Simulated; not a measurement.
Geometry optimisation, DFT PBE, scalar-relativistic, plane waves, PAW.

Input file:

```yaml
accuracy: low
crystal:
  lattice:
    - [0.0, 3.822, 3.822]
    - [3.822, 0.0, 3.822]
    - [3.822, 3.822, 0.0]
  atoms:
    - { symbol: Mg, position: [0.0, 0.0, 0.0] }
    - { symbol: O, position: [0.25, 0.25, 0.25] }
    - { symbol: Mg, position: [0.0, 0.0, 0.5] }
    - { symbol: O, position: [0.25, 0.25, 0.75] }
    - { symbol: Mg, position: [0.0, 0.5, 0.0] }
    - { symbol: O, position: [0.25, 0.75, 0.25] }
    - { symbol: Mg, position: [0.0, 0.5, 0.5] }
    - { symbol: O, position: [0.25, 0.75, 0.75] }
    - { symbol: Mg, position: [0.5, 0.0, 0.0] }
    - { symbol: O, position: [0.75, 0.25, 0.25] }
    - { symbol: Mg, position: [0.5, 0.0, 0.5] }
    - { symbol: O, position: [0.75, 0.25, 0.75] }
    - { symbol: Mg, position: [0.5, 0.5, 0.0] }
    - { symbol: O, position: [0.75, 0.75, 0.25] }
    - { symbol: Mg, position: [0.5, 0.5, 0.5] }
    - { symbol: O, position: [0.75, 0.75, 0.75] }
    - { symbol: B, position: [0.8644631, 0.3724558, 0.8779841], spin: 1.0 }
magnetization:
  spin_polarized: true
basis:
  ecutwfc: 420.0
kpoints:
  mp_grid: { grid: [2, 2, 2] }
hamiltonian:
  xc: pbe
  pseudopotentials: { kind: paw, paw: { folder: soft_1 } }
scf:
  occupations: { method: fermi_dirac, width: 0.05 }
  lower_state_search: "off"
relax:
  f_tol: 0.08
  max_steps: 25
  adjacent_minimum: "off"
```

Command:

```bash
$ dft run input.yaml --threads 1 --pin off --max-ram 3072MiB --backend cpu --events-out ev --progress --plain --runs-dir out
```

Where does it end, and by what steps?

The forces met the threshold. Limits of this set-up: coarse k mesh, low accuracy level. After 20 steps the energy has fallen by 7.723 eV; B17 moved furthest, 0.83 Å. Parted: O4–B17 (1.70 → 2.58 Å), O10–Mg13 (1.91 → 2.62 Å), O12–Mg13 (1.91 → 2.61 Å), O16–B17 (1.67 → 2.31 Å). Joined: Mg9–B17 (3.12 → 2.30 Å), Mg11–B17 (3.13 → 2.29 Å), Mg13–O14 (3.31 → 2.48 Å).

```csv
step,energy less start (eV),largest force component (eV/Å),accepted
0,0.0000,7.164,yes
1,-2.2686,4.769,yes
2,-5.2448,3.646,yes
3,-5.8658,2.360,yes
4,-6.4826,2.023,yes
5,-6.8584,1.861,yes
6,-7.2320,0.388,yes
7,-7.2605,0.235,yes
8,-7.2716,0.109,yes
9,-7.2773,0.090,yes
10,-7.1623,1.272,no
11,-7.3047,0.413,yes
12,-7.3440,0.906,yes
13,-6.9720,1.975,no
14,-7.4577,0.425,yes
15,-7.5049,0.880,yes
16,-7.5902,0.826,yes
17,-7.7045,0.562,yes
18,-7.7191,0.192,yes
19,-7.7209,0.175,yes
20,-7.7228,0.055,yes
```

```xyz
17
Lattice="0.0000 3.8220 3.8220 3.8220 0.0000 3.8220 3.8220 3.8220 0.0000" Properties=species:S:1:pos:R:3
Mg -0.183 0.177 0.244
O 2.027 1.793 1.744
Mg 1.849 1.976 -0.011
O 3.786 3.855 2.089
Mg 1.873 -0.163 1.910
O 3.876 2.049 3.920
Mg 3.984 1.945 1.910
O 5.590 3.769 3.921
Mg 0.100 1.959 2.020
O 1.670 4.018 3.891
Mg 1.860 3.720 2.023
O 3.634 5.967 3.890
Mg 2.304 1.517 3.444
O 3.748 3.892 5.868
Mg 3.695 3.942 3.948
O 5.870 5.594 5.851
B 4.962 6.512 3.932
```

Whether the end is a true minimum wasn't checked by a vibrational analysis.

Run time: 3 min on 1 thread of Arm Neoverse V2, with other jobs on the host, peak memory 0.45 GiB.
